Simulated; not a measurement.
# TeAs2: how settings move the results, part 2 of 2

Aim, for TeAs2: see how the occupation rule and width moves the results.

DFT PBE, scalar-relativistic, plane waves, PAW. Earlier steps stand in the parts before.

### 12 Occupation rule and width: cold 0.3 eV

The input, input.yaml:

```yaml
crystal:
  lattice:
    - [-3.556454, 3.556454, 2.940516]
    - [3.556454, -3.556454, 2.940516]
    - [3.556454, 3.556454, -2.940516]
  atoms:
    - { symbol: Te, position: [0.75, 0.25, 0.5] }
    - { symbol: Te, position: [0.0, 0.0, 0.0] }
    - { symbol: As, position: [0.375, 0.625, 0.25] }
    - { symbol: As, position: [0.375, 0.125, 0.75] }
    - { symbol: As, position: [0.375, 0.625, 0.75] }
    - { symbol: As, position: [0.875, 0.625, 0.25] }
basis:
  ecutwfc: 420
kpoints:
  mp_grid: { grid: [8, 8, 8] }
hamiltonian:
  xc: pbe
scf:
  occupations: { method: cold, width: 0.3 }
output:
  forces: true
  stress: true
  eigenvalues: true
```

The run is started by

```
$ dft run input.yaml --threads 1 --pin off --max-ram 2560MiB --backend cpu --events-out ev --progress --plain --runs-dir out
```

The log of the run, shortened:

```text
Warning: RAYON_NUM_THREADS=1 ignored (pool sized by the plan → 1); use --threads N
[...]
Pseudopotentials: kind: paw
Pseudopotential: Te, paw, valence charge 16, recommended cutoff 420 eV (normal), Te.paw
Pseudopotential: As, paw, valence charge 15, recommended cutoff 420 eV (normal), As.paw
Functional definition: PBE
[...]
Crystal: 6 atoms, lattice volume = 148.771 Å³
Basis set: ecut = 420 eV, 2893 PW (Γ), exchange–correlation on 80×80×80 points (8 copies of the dense FFT grid, shifted against one another)
Bands: 56, of which v1, the nominal top of the filled ones, is band 46 counted from 1 (45 counted from 0)
Symmetry: 16 space group operations
Space group: I41/amd (ITA 141), of the structure as read, at distance tolerance 5.3e-5 Å
k-points: 59 of 512
[...]
SCF iter   1: F=—  HF=-33383.203610 eV  |F-HF|=—  |Δ(HF+E_count)|=         —  Δρ=1.90e-3  dr2=9.78e-3  ethr=1.77e-3  ⟨swp⟩=6.6  Hψ=12204  notcnv=0
[...]
SCF converged after 8 iterations
Stability not checked: this state was not tested for a lower state beside it, because cold or Methfessel-Paxton smearing, or corrected tetrahedra, fill the levels in a way that the test cannot read (fill_not_monotonic; see scf.lower_state_search)
Free energy (F): -33383.199973 eV
[...]
E sigma→0 (E₀):  -33383.203494 eV
Entropy (-TS):   0.010562 eV (1.760 meV/atom)
Fermi energy:    10.006945 eV
[...]
--- Forces (eV/Å), atoms counted from 1 ---
  atom   1  Te    -0.00000000     0.00000000    -0.00000000
  atom   2  Te     0.00000000     0.00000000     0.00000000
  atom   3  As     0.00000000    -0.00000000    -0.00000000
  atom   4  As     0.00000000    -0.00000000    -0.00000000
  atom   5  As    -0.00000000     0.00000000     0.00000000
  atom   6  As    -0.00000000     0.00000000     0.00000000
[...]
--- Stress (GPa, compression-positive) ---
       -0.394447      -0.000000      -0.000000
       -0.000000      -0.394447       0.000000
       -0.000000       0.000000      -1.354301
  P = ⅓ Tr σ = -0.7144 GPa (-7.144 kbar)
--- Band table (eV; the first three rows and the last of 59) ---
[...]
```

Wall time 8.1 s (1 thread of AMD EPYC 9R45 (Zen 5), shared host); peak memory 0.67 GiB.

Read-out: -5563.8672 eV/atom at zero smearing, pressure -0.71 GPa and no gap on the mesh.

### 13 Occupation rule and width: cold 0.5 eV

input.yaml, as its differences from that of step 12:

```diff
@@ -19,3 +19,3 @@
 scf:
-  occupations: { method: cold, width: 0.3 }
+  occupations: { method: cold, width: 0.5 }
 output:
```

The run is started by

```
$ dft run input.yaml --threads 1 --pin off --max-ram 2560MiB --backend cpu --events-out ev --progress --plain --runs-dir out
```

The log of the run, shortened:

```text
Warning: RAYON_NUM_THREADS=1 ignored (pool sized by the plan → 1); use --threads N
band count auto-derived: 57 (N_el = 92.0; filled up to band 46; 56 by the electrons, moments and atoms)
[...]
[... 4 set-up lines as earlier in the session ...]
[...]
Crystal: 6 atoms, lattice volume = 148.771 Å³
Basis set: ecut = 420 eV, 2893 PW (Γ), exchange–correlation on 80×80×80 points (8 copies of the dense FFT grid, shifted against one another)
Bands: 57, of which v1, the nominal top of the filled ones, is band 46 counted from 1 (45 counted from 0)
[... 2 set-up lines as earlier in the session ...]
k-points: 59 of 512
[...]
SCF converged after 8 iterations
Stability not checked: this state was not tested for a lower state beside it, because cold or Methfessel-Paxton smearing, or corrected tetrahedra, fill the levels in a way that the test cannot read (fill_not_monotonic; see scf.lower_state_search)
Free energy (F): -33383.190605 eV
[...]
E sigma→0 (E₀):  -33383.202345 eV
Entropy (-TS):   0.035220 eV (5.870 meV/atom)
Fermi energy:    10.034622 eV
[...]
--- Forces (eV/Å), atoms counted from 1 ---
  atom   1  Te    -0.00000000    -0.00000000    -0.00000000
  atom   2  Te     0.00000000    -0.00000000     0.00000000
  atom   3  As     0.00000000    -0.00000000    -0.00000000
  atom   4  As    -0.00000000    -0.00000000    -0.00000000
  atom   5  As     0.00000000     0.00000000     0.00000000
  atom   6  As    -0.00000000     0.00000000     0.00000000
[...]
--- Stress (GPa, compression-positive) ---
       -0.342150      -0.000000      -0.000000
       -0.000000      -0.342150       0.000000
       -0.000000       0.000000      -1.627548
  P = ⅓ Tr σ = -0.7706 GPa (-7.706 kbar)
--- Band table (eV; the first three rows and the last of 59) ---
[...]
```

It took 8.7 s on 1 thread of AMD EPYC 9R45 (Zen 5), shared host; peak memory 0.68 GiB.

Result: -5563.8671 eV/atom at zero smearing, pressure -0.77 GPa and no gap on the mesh.

### 14 Occupation rule and width: tetrahedron

input.yaml, as its differences from that of step 13:

```diff
@@ -19,3 +19,3 @@
 scf:
-  occupations: { method: cold, width: 0.5 }
+  occupations: { method: tetrahedron }
 output:
```

The run is started by

```
$ dft run input.yaml --threads 1 --pin off --max-ram 2560MiB --backend cpu --events-out ev --progress --plain --runs-dir out
```

The log of the run, shortened:

```text
Warning: output.forces, output.stress, relax.cell or npt_langevin: where a Kohn–Sham band that disperses or a degenerate level is filled in part under the method tetrahedron, the forces or the stress that this run publishes need not agree with its energy (scf.occupations.method in the [...]
Warning: RAYON_NUM_THREADS=1 ignored (pool sized by the plan → 1); use --threads N
[...]
[... 4 set-up lines as earlier in the session ...]
[...]
Crystal: 6 atoms, lattice volume = 148.771 Å³
Basis set: ecut = 420 eV, 2893 PW (Γ), exchange–correlation on 80×80×80 points (8 copies of the dense FFT grid, shifted against one another)
Bands: 56, of which v1, the nominal top of the filled ones, is band 46 counted from 1 (45 counted from 0)
[... 2 set-up lines as earlier in the session ...]
k-points: 59 of 512
[...]
SCF converged after 8 iterations
Stability not checked: this state was not tested for a lower state beside it, because cold or Methfessel-Paxton smearing, or corrected tetrahedra, fill the levels in a way that the test cannot read (fill_not_monotonic; see scf.lower_state_search)
Free energy (F): -33383.206721 eV
[...]
E sigma→0 (E₀):  -33383.206721 eV
Entropy (-TS):   -0.000297 eV (-0.050 meV/atom)
Fermi energy:    10.011351 eV
[...]
--- Forces (eV/Å), atoms counted from 1 ---
  atom   1  Te    -0.00000000    -0.00000000    -0.00000000
  atom   2  Te     0.00000000     0.00000000     0.00000000
  atom   3  As     0.00000000    -0.00000000     0.00000000
  atom   4  As     0.00000000    -0.00000000    -0.00000000
  atom   5  As    -0.00000000     0.00000000     0.00000000
  atom   6  As    -0.00000000     0.00000000     0.00000000
[...]
--- Stress (GPa, compression-positive) ---
       -0.364792      -0.000000      -0.000000
       -0.000000      -0.364792      -0.000000
       -0.000000       0.000000      -1.225384
  P = ⅓ Tr σ = -0.6517 GPa (-6.517 kbar)
--- Band table (eV; the first three rows and the last of 59) ---
[...]
```

Wall time 8.2 s (1 thread of AMD EPYC 9R45 (Zen 5), shared host); peak memory 0.67 GiB.

Result: -5563.8678 eV/atom at zero smearing, pressure -0.65 GPa and no gap on the mesh. The log warns that forces and stress under tetrahedra may miss the energy's slope.

### 15 What the occupation rule and width changes

ΔE: energy per atom at zero smearing, less that of the base run (8×8×8 mesh through Γ, Gaussian smearing of 0.1 eV). Pressure is positive in compression.

| rule, width (eV) | ΔE (meV/atom) | ΔF, free energy (meV/atom) | pressure (GPa) | SCF cycles | CPU time |
| --- | --- | --- | --- | --- | --- |
| Gaussian 0.1 | 0.00 | 0.00 | -0.69 | 8 | 11 s |
| Fermi–Dirac 0.02 | 0.08 | 1.02 | -0.68 | 8 | 8.6 s |
| Fermi–Dirac 0.1 | -0.25 | -7.18 | -0.65 | 8 | 8.3 s |
| Fermi–Dirac 0.2 | -0.84 | -31.1 | -0.51 | 8 | 8.4 s |
| Methfessel–Paxton 0.01 | 0.14 | 1.46 | -0.64 | 8 | 8.2 s |
| Methfessel–Paxton 0.1 | 0.02 | 1.32 | -0.69 | 8 | 8.1 s |
| Methfessel–Paxton 0.2 | 0.03 | 1.32 | -0.70 | 8 | 8.3 s |
| Methfessel–Paxton 0.3 | 0.03 | 1.11 | -0.70 | 8 | 8.4 s |
| Methfessel–Paxton 0.5 | -0.71 | 0.63 | -0.69 | 8 | 8.7 s |
| cold 0.05 | 0.08 | 1.33 | -0.68 | 8 | 8.5 s |
| cold 0.3 | 0.85 | 2.76 | -0.71 | 8 | 8.1 s |
| cold 0.5 | 1.04 | 4.32 | -0.77 | 8 | 8.7 s |
| tetrahedron | 0.31 | 1.64 | -0.65 | 8 | 8.2 s |

Times: CPU seconds on a shared machine, a rough guide.

### 16 What came out

The summary covers parts 1 to 2.

| quantity | value |
| --- | --- |
| largest energy shift, occupation rule and width | 1.04 meV/atom at cold 0.5 |

What this shows: The free energy moves by up to 31.1 meV/atom (Fermi–Dirac 0.2), the energy extrapolated to zero width by up to 1.04. For the widths that shift F most, the extrapolation takes out most of the shift. In a metal, forces and stress under tetrahedra need not match the slope of their energy. The runs treat Te without spin-orbit coupling.
